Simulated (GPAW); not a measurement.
Runs of GPAW 26.7.0 on CdHgSe2. It takes space group P-4m2 (No. 115, tetragonal). Conventional cell: a = 4.364 Å, b = 4.364 Å, c = 6.159 Å, α = 90.00°, β = 90.00°, γ = 90.00°. Hg (site symmetry -4m2) is surrounded by 4 Se at 2.68 Å. Cd (site symmetry -4m2) has 4 Se at 2.66 Å as nearest neighbours. Se (site symmetry 2mm) has 2 Cd at 2.66 Å and 2 Hg at 2.68 Å as nearest neighbours. The cell comes from a database or a generator and needn't be the stable form of this composition.

```csv
task,level,potentials or basis,cell,k mesh,cutoff (eV),maxiter,band path,band points,optimizer,fmax,gap on the mesh (eV),pressure (GPa),relaxed volume (Å³/atom),largest force (eV/Å)
band structure,r2SCAN,"GPAW PAW data sets (gpaw-data 1.2.1), pw",as given,5 × 5 × 4,600,150,"GXMGZRAZ,XR,MA",100,-,-,0.19,0.0,-,0.07
band structure,PBEsol,"PAW data sets generated in the run's folder for this functional, pw",as given,5 × 5 × 4,600,150,"GXMGZRAZ,XR,MA",100,-,-,-,-1.3,-,0.04
relaxation of cell and atoms,PBEsol,"PAW data sets generated in the run's folder for this functional, pw",relaxed,5 × 5 × 3,600,150,-,-,BFGS,0.02 eV/Å,none,0.1,28.53,-
relaxation of cell and atoms,PBEsol+D3(BJ),"PAW data sets generated in the run's folder for this functional, pw",relaxed,5 × 5 × 3,600,150,-,-,BFGS,0.02 eV/Å,none,0.0,27.67,-
single point,PBEsol,"PAW data sets generated in the run's folder for this functional, pw",as given,6 × 6 × 5,600,150,-,-,-,-,none,-1.3,-,0.04
relaxation of cell and atoms,PBEsol+D3(BJ)+ATM,"PAW data sets generated in the run's folder for this functional, pw",relaxed,5 × 5 × 3,600,150,-,-,BFGS,0.02 eV/Å,none,0.0,(a),-
single point,LDA,"the program's PAW data sets (release 1.2.1) made for this functional, pw",as given,5 × 5 × 4,450,120,-,-,-,-,none,(b),-,0.04
relaxation of cell and atoms,PBEsol+D4,"PAW data sets generated in the run's folder for this functional, pw",relaxed,5 × 5 × 3,600,150,-,-,BFGS,0.02 eV/Å,none,0.0,28.00,-
relaxation of cell and atoms,PBEsol+D3,"PAW data sets generated in the run's folder for this functional, pw",relaxed,5 × 5 × 3,600,150,-,-,BFGS,0.02 eV/Å,none,0.0,27.59,-
band structure,LDA,"the program's PAW data sets (release 1.2.1) made for this functional, pw",as given,5 × 5 × 4,600,150,"GXMGZRAZ,XR,MA",100,-,-,-,-3.1,-,0.04
```

Alike in all rows: no spin polarisation; smearing fermi-dirac 0.05 eV.

Question: Fill in the values left out.

Answer: (a) 27.78; (b) -3.7.

Caveats: the real-space grid changes only in steps as the cell moves (some runs); pairwise dispersion overbinds metals, which lowers pressure and volume (some runs); the PAW data sets were made with another functional, which shifts forces and pressure a little (some runs); spin-orbit coupling is left out, which moves the levels of the heavy elements (some runs); the cutoff is short for stress and forces, so pressures can be off by a GPa or more (some runs).

A k mesh can miss the band edges, and the runs leave out spin-orbit coupling on Cd, Hg, Se.

A gap of «none» marks a metal or a gap under the smearing width.

Not every run made on this cell is shown here.

Cost: 10 timed runs behind this (inputs of 4 atoms) needed 43 s to 9.7 min of wall time each (median 2.1 min), on one thread of various Arm Neoverse processors. Of these: LDA single point, 43 s; PBEsol cell relaxation, 94 s; PBEsol+D3(BJ) cell relaxation, 2 min; PBEsol+D4 cell relaxation, 2.1 min; PBEsol band structure, 3.3 min; r2SCAN band structure, 9.7 min. This isn't a like-for-like benchmark. The hosts were shared, so the times are rough.
